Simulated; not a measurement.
# AlGeH (triplet): from Hartree-Fock to the top rungs, cc-pVDZ, part 2 of 2

Gaussian basis; cc-pVDZ, core rule «outside noble gas», up to 19 orbitals frozen.

### Step 9. CASSCF and MRCISD+Q, 8 electrons in 9 orbitals

in.yaml reads:

```yaml
crystal:
  periodic: [false, false, false]
  atoms:
    - {symbol: Ge, position_ang: [0.000000, 0.000000, 2.125993]}
    - {symbol: Al, position_ang: [0.000000, 0.000000, -0.262451]}
    - {symbol: H, position_ang: [0.000000, 0.000000, -1.863543]}
basis:
  gaussian: {orbitals: cc-pVDZ}
magnetization: {spin_polarized: false, initial_magnetization: 2}
correlation: {method: fic_mrcisd_q, electrons: outside_noble_gas, active_space: {window: {electrons: 8, orbitals: 9}, shells: [{species: Al, l: s, shell: 3}, {species: Al, l: p, shell: 3}, {species: Ge, l: s, shell: 4}, {species: Ge, l: p, shell: 4}, {species: H, l: s, shell: 1}]}}
```

The run is started by

```console
> dft run in.yaml --threads 1 --pin off --events-out ev --progress --plain --max-ram 2393MiB
```

The log of the run (excerpt; [...] marks lines left out):

```text
Functional definition: HF
  name "HF"
  cite "Fock, Z. Phys. 61, 126 (1930) doi:10.1007/BF01340294"
  parent pbe
[...]
938 factors; integrals over basis functions are off by at most 1.5e-7 eV
[...]
mean field -63070.17490538 eV, -2317.7861772727 hartree, gradient 1.7e-6 eV, S^2 2.000000; 0 other end points of the search recorded, 0 dependent functions left out
reference -63070.17490538 eV, -2317.7861772727 hartree; 24, 22 occupied and 26, 28 virtual orbitals, 938 factors
state -63071.84730126 eV, -2317.8476366875 hartree
contracted CI cycle   1: correlation 0.00000000 eV, 0.0000000000 hartree, residual 9.57e0 eV
contracted CI cycle   2: correlation -2.15567993 eV, -0.0792197764 hartree, residual 2.11e0 eV
contracted CI cycle   3: correlation -2.25575458 eV, -0.0828974518 hartree, residual 4.77e-1 eV
contracted CI cycle   4: correlation -2.26106106 eV, -0.0830924613 hartree, residual 1.27e-1 eV
contracted CI cycle   5: correlation -2.26141494 eV, -0.0831054663 hartree, residual 3.33e-2 eV
contracted CI cycle   6: correlation -2.26143834 eV, -0.0831063262 hartree, residual 9.70e-3 eV
contracted CI cycle   7: correlation -2.26144032 eV, -0.0831063987 hartree, residual 2.69e-3 eV
contracted CI cycle   8: correlation -2.26144048 eV, -0.0831064047 hartree, residual 7.35e-4 eV
state -63071.84730126 eV, -2317.8476366875 hartree; corrected -63074.25700608 eV, -2317.9361917065 hartree
Total energy: -63074.25700608 eV, -2317.9361917065 hartree
Checks for a lower state left out: starts, orbital_swaps
```

It took 6.5 s on 1 thread of Arm Neoverse V1, shared host; peak memory 0.34 GiB.

From the report: 3,880 determinants; active occupations 1.98, 1.97, 1.92, 0.99, 0.99, 0.05, 0.04, 0.04, 0.02.

### Step 10. CASSCF and MRCISD+Q(relaxed), 8 electrons in 9 orbitals

in.yaml reads:

```yaml
crystal:
  periodic: [false, false, false]
  atoms:
    - {symbol: Ge, position_ang: [0.000000, 0.000000, 2.125993]}
    - {symbol: Al, position_ang: [0.000000, 0.000000, -0.262451]}
    - {symbol: H, position_ang: [0.000000, 0.000000, -1.863543]}
basis:
  gaussian: {orbitals: cc-pVDZ}
magnetization: {spin_polarized: false, initial_magnetization: 2}
correlation: {method: fic_mrcisd_q_relaxed, electrons: outside_noble_gas, active_space: {window: {electrons: 8, orbitals: 9}, shells: [{species: Al, l: s, shell: 3}, {species: Al, l: p, shell: 3}, {species: Ge, l: s, shell: 4}, {species: Ge, l: p, shell: 4}, {species: H, l: s, shell: 1}]}}
```

Same command.

The log of the run (excerpt; [...] marks lines left out):

```text
Functional definition: HF
  name "HF"
  cite "Fock, Z. Phys. 61, 126 (1930) doi:10.1007/BF01340294"
  parent pbe
[...]
938 factors; integrals over basis functions are off by at most 1.5e-7 eV
[...]
mean field -63070.17490538 eV, -2317.7861772727 hartree, gradient 1.7e-6 eV, S^2 2.000000; 0 other end points of the search recorded, 0 dependent functions left out
reference -63070.17490538 eV, -2317.7861772727 hartree; 24, 22 occupied and 26, 28 virtual orbitals, 938 factors
state -63071.84730126 eV, -2317.8476366875 hartree
contracted CI cycle   1: correlation -0.00000000 eV, -0.0000000000 hartree, residual 9.57e0 eV
contracted CI cycle   2: correlation -2.15567993 eV, -0.0792197764 hartree, residual 2.24e0 eV
contracted CI cycle   3: correlation -2.27058109 eV, -0.0834423161 hartree, residual 7.16e-1 eV
contracted CI cycle   4: correlation -2.28246582 eV, -0.0838790719 hartree, residual 2.80e-1 eV
contracted CI cycle   5: correlation -2.28450210 eV, -0.0839539038 hartree, residual 1.24e-1 eV
contracted CI cycle   6: correlation -2.28490982 eV, -0.0839688870 hartree, residual 5.85e-2 eV
contracted CI cycle   7: correlation -2.28499520 eV, -0.0839720246 hartree, residual 2.79e-2 eV
contracted CI cycle   8: correlation -2.28501210 eV, -0.0839726460 hartree, residual 1.19e-2 eV
contracted CI cycle   9: correlation -2.28501533 eV, -0.0839727645 hartree, residual 5.02e-3 eV
contracted CI cycle  10: correlation -2.28501588 eV, -0.0839727849 hartree, residual 2.46e-3 eV
contracted CI cycle  11: correlation -2.28501601 eV, -0.0839727897 hartree, residual 1.26e-3 eV
state -63071.84730126 eV, -2317.8476366875 hartree; corrected -63074.28641458 eV, -2317.9372724490 hartree
Total energy: -63074.28641458 eV, -2317.9372724490 hartree
Checks for a lower state left out: starts, orbital_swaps
```

It took 7.5 s on 1 thread of Arm Neoverse V1, shared host; peak memory 0.35 GiB.

From the report: 3,880 determinants; active occupations 1.98, 1.97, 1.92, 0.99, 0.99, 0.05, 0.04, 0.04, 0.02.

### Step 11. CASSCF and NEVPT2, 8 electrons in 9 orbitals

in.yaml reads:

```yaml
crystal:
  periodic: [false, false, false]
  atoms:
    - {symbol: Ge, position_ang: [0.000000, 0.000000, 2.125993]}
    - {symbol: Al, position_ang: [0.000000, 0.000000, -0.262451]}
    - {symbol: H, position_ang: [0.000000, 0.000000, -1.863543]}
basis:
  gaussian: {orbitals: cc-pVDZ}
magnetization: {spin_polarized: false, initial_magnetization: 2}
correlation: {method: sc_nevpt2, electrons: outside_noble_gas, active_space: {window: {electrons: 8, orbitals: 9}, shells: [{species: Al, l: s, shell: 3}, {species: Al, l: p, shell: 3}, {species: Ge, l: s, shell: 4}, {species: Ge, l: p, shell: 4}, {species: H, l: s, shell: 1}]}}
```

The command is unchanged.

The log of the run:

```text
Functional definition: HF
  name "HF"
  cite "Fock, Z. Phys. 61, 126 (1930) doi:10.1007/BF01340294"
  parent pbe
  exchange = exact_x
  correlation = 0
938 factors; integrals over basis functions are off by at most 1.5e-7 eV
mean field evaluation 1: about -63069.7435 eV, gradient 6.9e0 eV
mean field evaluation 2: about -63069.7458 eV, gradient 6.9e0 eV
mean field evaluation 4: about -63070.1706 eV, gradient 5.8e-1 eV
mean field evaluation 8: about -63070.1749 eV, gradient 1.2e-3 eV
mean field -63070.17490538 eV, -2317.7861772727 hartree, gradient 1.7e-6 eV, S^2 2.000000; 0 other end points of the search recorded, 0 dependent functions left out
reference -63070.17490538 eV, -2317.7861772727 hartree; 24, 22 occupied and 26, 28 virtual orbitals, 938 factors
state -63071.84730126 eV, -2317.8476366875 hartree
state -63071.84730126 eV, -2317.8476366875 hartree; corrected -63073.60313132 eV, -2317.9121622521 hartree
Total energy: -63073.60313132 eV, -2317.9121622521 hartree
Checks for a lower state left out: starts, orbital_swaps
```

Wall time 4.8 s (1 thread of Arm Neoverse V1, shared host).

From the report: 3,880 determinants; active occupations 1.98, 1.97, 1.92, 0.99, 0.99, 0.05, 0.04, 0.04, 0.02.

### Step 12. Natural occupations

Natural occupations of the CASSCF valence state about the gap (report; correlated orbitals 1 to 9): 1.979, 1.973, 1.924, 0.991, 0.991, 0.053, 0.036, 0.036, 0.017. The count of effectively unpaired electrons, Σ n²(2 − n)², is 2.05; a single determinant of this spin has 2.

### Step 13. The ladder

The yardstick is UCCSDT(Q), where the cluster series has nearly closed. Rows without a time come out of other runs: HF, MP2 and CCSD of CCSD(T), CCSDT of CCSDT(Q), CASSCF and MRCISD of the multireference runs.

```
                   method  energy from the lowest RHF (kJ/mol)  from UCCSDT(Q) (kJ/mol)   time
                      RHF                                  0.0                   +394.6       
                      UHF                                 -8.6                   +386.0       
                     RMP2                               -299.8                    +94.8       
                     UMP2                               -297.6                    +97.0       
                     CISD                               -352.1                    +42.5  1.5 s
                    RCCSD                               -374.3                    +20.3       
                    UCCSD                               -374.9                    +19.7       
                 RCCSD(T)                               -389.3                     +5.3  2.3 s
                 UCCSD(T)                               -389.6                     +5.0  2.2 s
                  BCCD(T)                               -389.1                     +5.5  2.4 s
                   RCCSDT                               -393.1                     +1.5       
                   UCCSDT                               -393.5                     +1.1       
                RCCSDT(Q)                               -394.1                     +0.5    9 s
                UCCSDT(Q)                               -394.6                        0    8 s
           CASSCF valence                               -161.4                   +233.2       
           NEVPT2 valence                               -330.8                    +63.8  4.8 s
           MRCISD valence                               -379.6                    +15.0       
         MRCISD+Q valence                               -393.9                     +0.7  6.5 s
MRCISD+Q(relaxed) valence                               -396.7                     -2.1  7.5 s
```

Among the levels timed on like hardware and quicker than the yardstick, those that no quicker one beats, quickest first: CISD (1.5 s, +42.5 kJ/mol); UCCSD(T) (2.2 s, +5.0 kJ/mol); MRCISD+Q valence (6.5 s, +0.7 kJ/mol).

With the free atoms at the same levels and basis (separate runs), the atomisation energy is 4.534 eV at UCCSDT(Q), 4.507 eV at RCCSD(T), 4.500 eV at UCCSD(T), 3.497 eV at RHF.

### Step 14. Results

This closing draws on all 2 parts.

| quantity | value |
| --- | --- |
| UCCSDT(Q) below the RHF energy | -4.0895 eV |
| RMP2 from UCCSDT(Q) | +94.8 kJ/mol |
| UMP2 from UCCSDT(Q) | +97.0 kJ/mol |
| RCCSD from UCCSDT(Q) | +20.3 kJ/mol |
| RCCSD(T) from UCCSDT(Q) | +5.3 kJ/mol |
| UCCSD(T) from UCCSDT(Q) | +5.0 kJ/mol |
| RCCSDT(Q) from UCCSDT(Q) | +0.5 kJ/mol |
| NEVPT2 valence from UCCSDT(Q) | +63.8 kJ/mol |
| MRCISD+Q valence from UCCSDT(Q) | +0.7 kJ/mol |
| MRCISD+Q(relaxed) valence from UCCSDT(Q) | -2.1 kJ/mol |
| levels within 1 kcal/mol (43 meV) | RCCSDT, UCCSDT, RCCSDT(Q), MRCISD+Q valence, MRCISD+Q(relaxed) valence |
| T1 diagnostic | 0.025 |
| effectively unpaired electrons | 2.05 |

RCCSD(T) misses by +5.3 kJ/mol, 1.3 % of the correlation energy. One determinant dominates. Of the multireference levels listed MRCISD+Q valence comes nearest in total energy (+0.7 kJ/mol), which doesn't show that its space is the better one. These misses are within one basis, not against nature; the frozen cores of restricted and unrestricted runs differ, which can shift their rows.

MRCISD+Q valence reaches 0.7 kJ/mol from the reference in 6.5 s, where UCCSDT(Q) took 8 s; the quickest level in the cost chart, CISD, takes 1.5 s and misses by 42.5 kJ/mol.
